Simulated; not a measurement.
# AlAu (Pm-3m): relaxation of cell and ions from a Python script

What cell does AlAu (Pm-3m) relax to? Wanted for AlAu (Pm-3m): a relaxation of cell and ions.

Program: an electronic-structure code, driven from Python. Level of theory: DFT PBEsol, plane waves, PAW. These are calculated values, not measurements.

## 1. The structure

Symmetry: Pm-3m, No. 221, cubic system. The conventional cell has a = 3.224 Å, b = 3.224 Å, c = 3.224 Å, α = 90.00°, β = 90.00°, γ = 90.00°. Al (site symmetry m-3m) has 8 Au at 2.79 Å as nearest neighbours. Au (site symmetry m-3m) is surrounded by 8 Al at 2.79 Å.

Input file POSCAR_alau:

```text
AlAu
1.0
   3.22394200    0.00000000    0.00000000
   0.00000000    3.22394200    0.00000000
   0.00000000    0.00000000    3.22394200
Al Au
1 1
Direct
   0.00000000    0.00000000    0.00000000
   0.50000000    0.50000000    0.50000000
```

## 2. Script

Contents of alau_vcrelax.py:

```python
import dft as az
from ase import Atoms
from ase.io import read
from ase.io import write
import matplotlib.pyplot as plt
import numpy as np

def edges_and_angles(cell):
    cell = np.asarray(cell)
    a, b, c = np.linalg.norm(cell, axis=1)
    cosines = cell[1] @ cell[2] / (b * c), cell[0] @ cell[2] / (a * c), cell[0] @ cell[1] / (a * b)
    return (a, b, c, *np.degrees(np.arccos(cosines)))

atoms = read('POSCAR_alau', format='vasp')
crystal = az.Crystal.from_ase(atoms)

calc = (
    crystal.calculation()
    .occupations('gaussian', width=0.15)
    .functional('pbesol')
    .kpoints(7)
    .relax(force_tolerance=0.05, fix_cell=['angles'], stress_tolerance=0.01)
)
steps = []


def follow(event):
    if event['event'] != 'relax_step':
        return
    row = event['data']
    steps.append(row)
    print(f'step {row["step"]:3d}  E = {row["lagrangian_ev"]:.5f} eV  largest force component = {row["allowed_force_max_ev_ang"]:.4f} eV/A  P = {row["pressure_gpa"]:.3f} GPa')


done = calc.session().plan(threads=1).execute(on_event=follow)
data = done.report

first, last = steps[0], steps[-1]
symbols = [site.symbol for site in done.lattice.sites]
print(f'energy gained {first["lagrangian_ev"] - last["lagrangian_ev"]:.4f} eV in {len(steps) - 1} steps')
for label, vectors in (('before', first['cell_ang']), ('after', done.lattice.cell_ang)):
    print(label, 'a b c (A) {:.4f} {:.4f} {:.4f}  angles {:.2f} {:.2f} {:.2f}'.format(*edges_and_angles(vectors)), f' V = {abs(np.linalg.det(vectors)):.3f} A^3')
print('final stress xx yy zz (GPa, compression positive):', np.round(np.diag(data['stress_gpa']), 3) + 0.0)

print('atom   start x y z (A)              end x y z (A)')
for symbol, a, b in zip(symbols, first['positions_ang'], last['positions_ang']):
    print(f'{symbol:3s}', ' '.join(f'{v:8.4f}' for v in a), '  ', ' '.join(f'{v:8.4f}' for v in b))

relaxed = Atoms(symbols, positions=[site.position_ang for site in done.lattice.sites], cell=done.lattice.cell_ang, pbc=True)
write('relaxed.cif', relaxed, format='cif')

print('relaxed fractional positions')
for site in done.lattice.sites:
    print(f'  {site.symbol:2s}', ' '.join(f'{v % 1:8.5f}' for v in np.round(site.position_frac, 5)))

fig, (top, bottom) = plt.subplots(2, 1, sharex=True, figsize=(4.5, 4))
top.plot([s['lagrangian_ev'] - last['lagrangian_ev'] for s in steps], 'o-')
top.set_ylabel('E - E(final) (eV)')
bottom.semilogy([max(s['allowed_force_max_ev_ang'], 1e-6) for s in steps], 's-')
bottom.set(xlabel='step', ylabel='largest force (eV/A)')
fig.tight_layout()
fig.savefig('relax.png', dpi=100)

n_atoms = len(data['lattice']['sites'])
print('F =', round(data['free_energy_ev'], 4), 'eV for', n_atoms, 'atoms')
print('E(sigma -> 0) =', round(data['energy_sigma0_ev'], 4), 'eV, TS =', round(data['entropy_ts_ev'], 5), 'eV')
print('closed by', data['closed_by'], 'after', data['n_iterations'], 'iterations')
```

## 3. What the engine is handed

The engine receives this input:

```yaml
crystal:
  lattice:
    - [3.223942, 0.0, 0.0]
    - [0.0, 3.223942, 0.0]
    - [0.0, 0.0, 3.223942]
  atoms:
    - { symbol: Al, position: [0.0, 0.0, 0.0] }
    - { symbol: Au, position: [0.5, 0.5, 0.5] }
kpoints:
  mp_grid:
    grid: [7, 7, 7]
hamiltonian:
  xc: pbesol
scf:
  occupations:
    method: gaussian
    width: 0.15
relax:
  f_tol: 0.05
  cell:
    stress_tol: 0.01
    fix: [angles]
```

## 4. The run

The run is started by

```sh
$ python alau_vcrelax.py
```

Standard output:

```text
DeckWarning: basis.ecutwfc = 420 eV, auto-derived from the records' recommended cutoffs: set by Al (normal level)
step   1  E = -13532.21198 eV  largest force component = 0.0000 eV/A  P = -5.911 GPa
step   2  E = -13532.21107 eV  largest force component = 0.0000 eV/A  P = 7.458 GPa
step   3  E = -13532.24283 eV  largest force component = 0.0000 eV/A  P = -0.684 GPa
step   4  E = -13532.24322 eV  largest force component = 0.0000 eV/A  P = 0.083 GPa
step   5  E = -13532.24321 eV  largest force component = 0.0000 eV/A  P = -0.001 GPa
step   6  E = -13532.24277 eV  largest force component = 0.0000 eV/A  P = -0.009 GPa
energy gained 0.0308 eV in 5 steps
before a b c (A) 3.2239 3.2239 3.2239  angles 90.00 90.00 90.00  V = 33.509 A^3
after a b c (A) 3.1726 3.1726 3.1726  angles 90.00 90.00 90.00  V = 31.933 A^3
final stress xx yy zz (GPa, compression positive): [-0.009 -0.009 -0.009]
atom   start x y z (A)              end x y z (A)
Al    0.0000   0.0000   0.0000     -0.0000   0.0000   0.0000
Au    1.6120   1.6120   1.6120      1.5863   1.5863   1.5863
relaxed fractional positions
  Al  0.00000  0.00000  0.00000
  Au  0.50000  0.50000  0.50000
F = -13532.2428 eV for 2 atoms
E(sigma -> 0) = -13532.2395 eV, TS = 0.00654 eV
closed by deck_thresholds after 6 iterations
```

(Warnings from the package without file and line.)

Run time: 4.9 s. Hardware: 1 thread of Arm Neoverse V2, shared host; peak memory 0.43 GiB.

File relaxed.cif afterwards:

```cif
data_image0
_chemical_formula_structural       AlAu
_chemical_formula_sum              "Al1 Au1"
_cell_length_a       3.172572021807739
_cell_length_b       3.172572021807739
_cell_length_c       3.172572021807739
_cell_angle_alpha    90.0
_cell_angle_beta     90.0
_cell_angle_gamma    90.0

_space_group_name_H-M_alt    "P 1"
_space_group_IT_number       1

loop_
  _space_group_symop_operation_xyz
  'x, y, z'

loop_
  _atom_site_type_symbol
  _atom_site_label
  _atom_site_symmetry_multiplicity
  _atom_site_fract_x
  _atom_site_fract_y
  _atom_site_fract_z
  _atom_site_occupancy
  Al  Al1       1.0  0.0  3.5089234631461177e-47  4.923811956350197e-47  1.0000
  Au  Au1       1.0  0.5  0.5  0.5  1.0000
```

Lines on the test bed's own set-up are left out of the output.

## 5. What the engine kept of the run

The report of the run holds:

| item | value |
| --- | --- |
| SCF cycles in all | 34 |
| k-points solved | 20 |
| plane waves | 619 |
| bands | 15 |
| valence electrons | 22 |
| free energy (eV) | -13532.24277 |
| Fermi level (eV) | 16.053 |
| lowest empty less highest filled level on the mesh, by band count (eV) | -3.459 |
| pressure (GPa; positive when compressed) | -0.01 |

## 6. Path of the relaxation

Relaxation path:

| step | energy from step 1 (eV/cell) | largest force component (eV/Å) | pressure (GPa) | volume (Å³) |
| --- | --- | --- | --- | --- |
| 1 | 0.0000 | 0.0000 | -5.91 | 33.51 |
| 2 | 0.0009 | 0.0000 | 7.46 | 30.46 |
| 3 | -0.0308 | 0.0000 | -0.68 | 32.09 |
| 4 | -0.0312 | 0.0000 | 0.08 | 31.91 |
| 5 | -0.0312 | 0.0000 | 0.00 | 31.93 |
| 6 | -0.0308 | 0.0000 | -0.01 | 31.93 |

Step 1 is the start. Step 6 repeats the geometry before it on a plane-wave basis chosen anew for that cell, so its energy need not be comparable with the rows above. Step 2 was tried and not accepted.

|  | before | after | change |
| --- | --- | --- | --- |
| a (Å) | 3.224 | 3.173 | -1.6 % |
| b (Å) | 3.224 | 3.173 | -1.6 % |
| c (Å) | 3.224 | 3.173 | -1.6 % |
| volume (Å³/atom) | 16.75 | 15.97 | -4.7 % |
| shortest distance (Å) | 2.792 | 2.748 | -1.6 % |
| space group (0.01 Å) | Pm-3m | Pm-3m | same |

Forces and stress were held to the start's 48 operations: a distortion of lower symmetry was not tested.

## 7. What came out

| quantity | value |
| --- | --- |
| free energy | -13532.2428 eV (-6766.1214 eV/atom) |
| moves of the relaxation | 3 |
| energy gained (ahead of the last change of basis) | 15.6 meV/atom |
| last largest force component | 0.0000 eV/Å |
| relaxed conventional cell | a = 3.173 Å, b = 3.173 Å, c = 3.173 Å, α = 90.00°, β = 90.00°, γ = 90.00° |
| space group at the end | Pm-3m |

The volume shrank by 4.7 % over 3 moves, and the space group stayed Pm-3m. Forces vanish by symmetry, so the ions can't move, and the end may be a saddle. The mesh is modest for a metal, so energies can be off by several to tens of meV an atom and pressures by half a GPa or more; differences at equal mesh fare better. Energies along a relaxation are free energies. Rows at an unchanged volume are solved on a plane-wave basis chosen afresh for that cell, so the energy jumps there and such rows are no steps of the walk. Spin-orbit coupling, which matters for elements this heavy, is left out. The structure comes from a database of computed cells and needn't be a stable or known phase.
